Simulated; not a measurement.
# Ti: a line through a two-coordinate scan

One line of a two-coordinate grid on Ti (Im-3m, No. 229; 1 atom in the cell): total spin moment of the cell, held fixed is varied, at volume per atom = 20.36 Å³.

This is Ti in the bcc structure; at room conditions it is hcp.

Computed with an electronic-structure code (DFT PBE, scalar-relativistic, plane waves, PAW, unless a step's input says otherwise).

57 further runs of the same task are left out: 57 set aside as unsound or not needed.

### Step 1. The starting structure

Symmetry: Im-3m, No. 229, cubic system. Conventional cell: a = 3.256 Å, b = 3.256 Å, c = 3.256 Å, α = 90.00°, β = 90.00°, γ = 90.00°. Ti (site symmetry m-3m) is surrounded by 8 Ti at 2.82 Å.

As a file:

```cif
data_structure
_symmetry_space_group_name_H-M 'P 1'
_symmetry_Int_Tables_number 1
_cell_length_a 2.8194
_cell_length_b 2.8194
_cell_length_c 2.8194
_cell_angle_alpha 109.471
_cell_angle_beta 109.471
_cell_angle_gamma 109.471
_cell_volume 17.25
loop_
_atom_site_label
_atom_site_type_symbol
_atom_site_fract_x
_atom_site_fract_y
_atom_site_fract_z
_atom_site_occupancy
Ti1 Ti 0.00000 0.00000 0.00000 1
```

It is the result of an earlier relaxation at this level (volume 17.25 Å³/atom; gap on the mesh: none (metal)).

### Step 2. What is varied

The energy is mapped over volume and a fixed ferromagnetic moment.

- volume per atom: 9 values from 14.15 to 20.36 Å³
- total spin moment of the cell, held fixed: 11 values from 0.0 to 1.0 μB

Nothing else is relaxed (shape and fractional coordinates fixed). Points are written as (first, second).

### Step 3. Grid point (20.36 Å³, 0.0 μB)

input.yaml reads:

```yaml
crystal:
  lattice:
    - [-1.7200903594, 1.7200903594, 1.7200903594]
    - [1.7200903594, -1.7200903594, 1.7200903594]
    - [1.7200903594, 1.7200903594, -1.7200903594]
  atoms:
    - { symbol: Ti, position: [0.0, 0.0, 0.0] }
basis:
  ecutwfc: 520.0
kpoints:
  mp_grid: { grid: [22, 22, 22] }
hamiltonian:
  xc: pbe
scf:
  occupations: { method: gaussian, width: 0.15 }
  lower_state_search: "off"
output:
  forces: true
  stress: true
  eigenvalues: true
```

The run is started by

```console
$ dft run input.yaml --threads 1 --pin off --max-ram 2048MiB --backend cpu --events-out ev --progress --plain --runs-dir out
```

The program printed (excerpt; [...] marks lines left out):

```text
Warning: RAYON_NUM_THREADS=1 ignored (pool sized by the plan → 1); use --threads N
[...]
Pseudopotentials: kind: paw
Pseudopotential: Ti, paw, valence charge 12, recommended cutoff 420 eV (normal), Ti.paw
Functional definition: PBE
[...]
Crystal: 1 atoms, lattice volume = 20.357 Å³
Basis set: ecut = 520 eV, 555 PW (Γ), exchange–correlation on 48×48×48 points (8 copies of the dense FFT grid, shifted against one another)
Bands: 10, of which v1, the nominal top of the filled ones, is band 6 counted from 1 (5 counted from 0)
Symmetry: 48 space group operations
Space group: Im-3m (ITA 229), of the structure as read, at distance tolerance 2.7e-5 Å
k-points: 328 of 10648
[...]
SCF iter   1: F=—  HF=-2499.426685 eV  |F-HF|=—  |Δ(HF+E_count)|=         —  Δρ=1.94e-3  dr2=7.59e-4  ethr=1.77e-3  ⟨swp⟩=4.6  Hψ=17678  notcnv=0
[...]
SCF iter   6: F=-2499.426424 eV  HF=-2499.426424 eV  |F-HF|=1.10e-9  |Δ(HF+E_count)|=   9.46e-9  Δρ=2.45e-6  dr2=1.45e-9  ethr=3.62e-10  ⟨swp⟩=2.0  Hψ=10928  notcnv=0
[...]
SCF converged after 6 iterations
Free energy (F): -2499.426424 eV
[...]
E sigma→0 (E₀):  -2499.409901 eV
Entropy (-TS):   -0.033046 eV (-33.046 meV/atom)
Fermi energy:    10.827618 eV
[...]
--- Forces (eV/Å), atoms counted from 1 ---
  atom   1  Ti    -0.00000000    -0.00000000    -0.00000000
[...]
--- Stress (GPa, compression-positive) ---
      -13.060139      -0.000000       0.000000
        0.000000     -13.060139      -0.000000
       -0.000000      -0.000000     -13.060139
  P = ⅓ Tr σ = -13.0601 GPa (-130.601 kbar)
--- Band table (eV; the first three rows and the last of 328) ---
  k-point 0: bands = ["-45.9975", "-22.0053", "-22.0053", "-22.0053", "5.2531", "11.6654", "11.6654", "11.6654", "13.1072", "13.1072"]
[...]
```

Run time: 2.4 s. Hardware: 1 thread of AMD EPYC 9R14 (Zen 4), shared host; peak memory 0.41 GiB.

### Step 4. The run at (20.36 Å³, 0.1 μB)

Changes to input.yaml since step 3:

```diff
@@ -6,3 +6,3 @@
   atoms:
-    - { symbol: Ti, position: [0.0, 0.0, 0.0] }
+    - { symbol: Ti, position: [0.0, 0.0, 0.0], spin: 0.1 }
 basis:
@@ -20 +20,6 @@
   eigenvalues: true
+  populations: true
+magnetization:
+  spin_polarized: true
+  initial_magnetization: 0.1
+  spin_locking: { lock_magnetization: hard }
```

The run is started by

```console
$ dft run input.yaml --threads 1 --pin off --max-ram 2048MiB --backend cpu --events-out ev --progress --plain --runs-dir out
```

The program printed (excerpt; [...] marks lines left out):

```text
[...]
SCF converged after 9 iterations
Stability checked in part: among states of this total moment the steps that led to this state did not find it unstable. No probe was made; neither looks for a lower state of another moment (fixed_total_moment; see scf.lower_state_search)
Magnetization: 0.1000 μB (6.0500 up, 5.9500 down)
Absolute magnetization: 0.1000 μB (∫|ρ↑−ρ↓|)
Spin contamination: 0.0002 ħ² per cell (⟨S²⟩ above its minimum at these occupations)
Per-site moments (μB) at R_I (Å): [(0.07559169155599671, 1.228954607137212)]
Free energy (F): -2499.426519 eV
[...]
E sigma→0 (E₀):  -2499.409979 eV
Entropy (-TS):   -0.033080 eV (-33.080 meV/atom)
Fermi energy:    10.827850 (↑ 10.825950, ↓ 10.829749) eV
[...]
--- Forces (eV/Å), atoms counted from 1 ---
  atom   1  Ti    -0.00000000     0.00000000     0.00000000
[...]
--- Stress (GPa, compression-positive) ---
      -13.043807       0.000000       0.000000
       -0.000000     -13.043807      -0.000000
        0.000000       0.000000     -13.043807
  P = ⅓ Tr σ = -13.0438 GPa (-130.438 kbar)
--- Band table (eV; the first three rows and the last of 656) ---
  k-point 0 ↑: bands = ["-46.0288", "-22.0365", "-22.0365", "-22.0365", "5.2213", "11.6233", "11.6233", "11.6233", "13.0887", "13.0887", "27.0963"]
[...]
--- Löwdin populations: 1 site ---
  site symbol       q [e]    m [muB]
     0     Ti     11.8387     0.0932
  spilling = 0.013438 (of n_electrons = 12.000000)
```

It took 9.2 s on 1 thread of AMD EPYC 9R14 (Zen 4), shared host; peak memory 0.5 GiB.

### Step 5. Point (20.36 Å³, 0.2 μB)

Changes to input.yaml since step 4:

```diff
@@ -6,3 +6,3 @@
   atoms:
-    - { symbol: Ti, position: [0.0, 0.0, 0.0], spin: 0.1 }
+    - { symbol: Ti, position: [0.0, 0.0, 0.0], spin: 0.2 }
 basis:
@@ -23,3 +23,3 @@
   spin_polarized: true
-  initial_magnetization: 0.1
+  initial_magnetization: 0.2
   spin_locking: { lock_magnetization: hard }
```

The run is started by

```console
$ dft run input.yaml --threads 1 --pin off --max-ram 2048MiB --backend cpu --events-out ev --progress --plain --runs-dir out
```

The program printed (excerpt; [...] marks lines left out):

```text
Warning: output.stress: scf.convergence.dr2_threshold = 1e-7 eV (the SCF's general default) is looser than the 1e-10 eV advised for a printed stress (1e-10 eV for each atom of the cell: 1). What an SCF threshold leaves in a stress goes as its square root, and in the free energy as the [...]
Warning: RAYON_NUM_THREADS=1 ignored (pool sized by the plan → 1); use --threads N
[...]
[... 3 set-up lines as earlier in the session ...]
[...]
Crystal: 1 atoms, lattice volume = 20.357 Å³
Basis set: ecut = 520 eV, 555 PW (Γ), exchange–correlation on 48×48×48 points (8 copies of the dense FFT grid, shifted against one another)
Bands: 11, of which v1, the nominal top of the filled ones, is band 6 counted from 1 (5 counted from 0)
[... 2 set-up lines as earlier in the session ...]
Magnetic group: BNS 229.140 (UNI 1642), of the structure as read, at distance tolerance 2.7e-5 Å
k-points: 328 of 10648
[...]
Magnetization: 0.2000 μB (6.1000 up, 5.9000 down)
Absolute magnetization: 0.2000 μB (∫|ρ↑−ρ↓|, with the PAW one-centre terms)
Spin contamination: 0.0007 ħ² per cell (⟨S²⟩ above its minimum at these occupations)
Per-site moments (μB) at R_I (Å): [(0.15120235762360015, 1.228954607137212)]
Free energy (F): -2499.426807 eV
[...]
E sigma→0 (E₀):  -2499.410222 eV
Entropy (-TS):   -0.033171 eV (-33.171 meV/atom)
Fermi energy:    10.828632 (↑ 10.824755, ↓ 10.832509) eV
[...]
--- Forces (eV/Å), atoms counted from 1 ---
  atom   1  Ti    -0.00000000    -0.00000000     0.00000000
[...]
--- Stress (GPa, compression-positive) ---
      -12.995126       0.000000      -0.000000
        0.000000     -12.995126      -0.000000
       -0.000000      -0.000000     -12.995126
  P = ⅓ Tr σ = -12.9951 GPa (-129.951 kbar)
--- Band table (eV; the first three rows and the last of 656) ---
  k-point 0 ↑: bands = ["-46.0595", "-22.0672", "-22.0672", "-22.0672", "5.1899", "11.5817", "11.5817", "11.5817", "13.0705", "13.0705", "27.0654"]
[...]
--- Löwdin populations: 1 site ---
  site symbol       q [e]    m [muB]
     0     Ti     11.8384     0.1865
  spilling = 0.013465 (of n_electrons = 12.000000)
```

Run time: 8.7 s. Hardware: 1 thread of AMD EPYC 9R14 (Zen 4), shared host; peak memory 0.5 GiB.

### Step 6. The run at (20.36 Å³, 0.4 μB)

Changes to input.yaml since step 5:

```diff
@@ -6,3 +6,3 @@
   atoms:
-    - { symbol: Ti, position: [0.0, 0.0, 0.0], spin: 0.2 }
+    - { symbol: Ti, position: [0.0, 0.0, 0.0], spin: 0.4 }
 basis:
@@ -23,3 +23,3 @@
   spin_polarized: true
-  initial_magnetization: 0.2
+  initial_magnetization: 0.4
   spin_locking: { lock_magnetization: hard }
```

The run is started by

```console
$ dft run input.yaml --threads 1 --pin off --max-ram 2048MiB --backend cpu --events-out ev --progress --plain --runs-dir out
```

The program printed (excerpt; [...] marks lines left out):

```text
[...]
SCF converged after 9 iterations
Stability checked in part: among states of this total moment the steps that led to this state did not find it unstable. No probe was made; neither looks for a lower state of another moment (fixed_total_moment; see scf.lower_state_search)
Magnetization: 0.4000 μB (6.2000 up, 5.8000 down)
Absolute magnetization: 0.4000 μB (∫|ρ↑−ρ↓|, with the PAW one-centre terms)
Spin contamination: 0.0014 ħ² per cell (⟨S²⟩ above its minimum at these occupations)
Per-site moments (μB) at R_I (Å): [(0.3025177574307365, 1.228954607137212)]
Free energy (F): -2499.428007 eV
[...]
E sigma→0 (E₀):  -2499.411354 eV
Entropy (-TS):   -0.033305 eV (-33.305 meV/atom)
Fermi energy:    10.832031 (↑ 10.823847, ↓ 10.840214) eV
[...]
--- Forces (eV/Å), atoms counted from 1 ---
  atom   1  Ti    -0.00000000     0.00000000     0.00000000
[...]
--- Stress (GPa, compression-positive) ---
      -12.805540      -0.000000       0.000000
        0.000000     -12.805540       0.000000
       -0.000000       0.000000     -12.805540
  P = ⅓ Tr σ = -12.8055 GPa (-128.055 kbar)
--- Band table (eV; the first three rows and the last of 656) ---
  k-point 0 ↑: bands = ["-46.1191", "-22.1269", "-22.1269", "-22.1269", "5.1281", "11.5005", "11.5005", "11.5005", "13.0351", "13.0351", "27.0046"]
[...]
--- Löwdin populations: 1 site ---
  site symbol       q [e]    m [muB]
     0     Ti     11.8372     0.3732
  spilling = 0.013569 (of n_electrons = 12.000000)
```

Wall time 8.1 s (1 thread of AMD EPYC 9R14 (Zen 4), shared host); peak memory 0.49 GiB.

### Step 7. The run at (20.36 Å³, 0.5 μB)

Changes to input.yaml since step 6:

```diff
@@ -6,3 +6,3 @@
   atoms:
-    - { symbol: Ti, position: [0.0, 0.0, 0.0], spin: 0.4 }
+    - { symbol: Ti, position: [0.0, 0.0, 0.0], spin: 0.5 }
 basis:
@@ -23,3 +23,3 @@
   spin_polarized: true
-  initial_magnetization: 0.4
+  initial_magnetization: 0.5
   spin_locking: { lock_magnetization: hard }
```

The run is started by

```console
$ dft run input.yaml --threads 1 --pin off --max-ram 2048MiB --backend cpu --events-out ev --progress --plain --runs-dir out
```

The program printed (excerpt; [...] marks lines left out):

```text
Warning: output.stress: scf.convergence.dr2_threshold = 1e-7 eV (the SCF's general default) is looser than the 1e-10 eV advised for a printed stress (1e-10 eV for each atom of the cell: 1). What an SCF threshold leaves in a stress goes as its square root, and in the free energy as the [...]
Warning: RAYON_NUM_THREADS=1 ignored (pool sized by the plan → 1); use --threads N
[...]
[... 3 set-up lines as earlier in the session ...]
[...]
Crystal: 1 atoms, lattice volume = 20.357 Å³
Basis set: ecut = 520 eV, 555 PW (Γ), exchange–correlation on 48×48×48 points (8 copies of the dense FFT grid, shifted against one another)
Bands: 11, of which v1, the nominal top of the filled ones, is band 6 counted from 1 (5 counted from 0)
[... 2 set-up lines as earlier in the session ...]
Magnetic group: BNS 229.140 (UNI 1642), of the structure as read, at distance tolerance 2.7e-5 Å
k-points: 328 of 10648
[...]
Magnetization: 0.5000 μB (6.2500 up, 5.7500 down)
Absolute magnetization: 0.5000 μB (∫|ρ↑−ρ↓|, with the PAW one-centre terms)
Spin contamination: 0.0014 ħ² per cell (⟨S²⟩ above its minimum at these occupations)
Per-site moments (μB) at R_I (Å): [(0.37819667601603546, 1.228954607137212)]
Free energy (F): -2499.428935 eV
[...]
E sigma→0 (E₀):  -2499.412355 eV
Entropy (-TS):   -0.033160 eV (-33.160 meV/atom)
Fermi energy:    10.834826 (↑ 10.824473, ↓ 10.845178) eV
[...]
--- Forces (eV/Å), atoms counted from 1 ---
  atom   1  Ti    -0.00000000     0.00000000    -0.00000000
[...]
--- Stress (GPa, compression-positive) ---
      -12.668627      -0.000000      -0.000000
        0.000000     -12.668627       0.000000
        0.000000       0.000000     -12.668627
  P = ⅓ Tr σ = -12.6686 GPa (-126.686 kbar)
--- Band table (eV; the first three rows and the last of 656) ---
  k-point 0 ↑: bands = ["-46.1477", "-22.1556", "-22.1556", "-22.1556", "5.0977", "11.4611", "11.4611", "11.4611", "13.0182", "13.0182", "26.9746"]
[...]
--- Löwdin populations: 1 site ---
  site symbol       q [e]    m [muB]
     0     Ti     11.8363     0.4665
  spilling = 0.013642 (of n_electrons = 12.000000)
```

Wall time 8.2 s (1 thread of AMD EPYC 9R14 (Zen 4), shared host); peak memory 0.5 GiB.

[end of part 1 of 2]
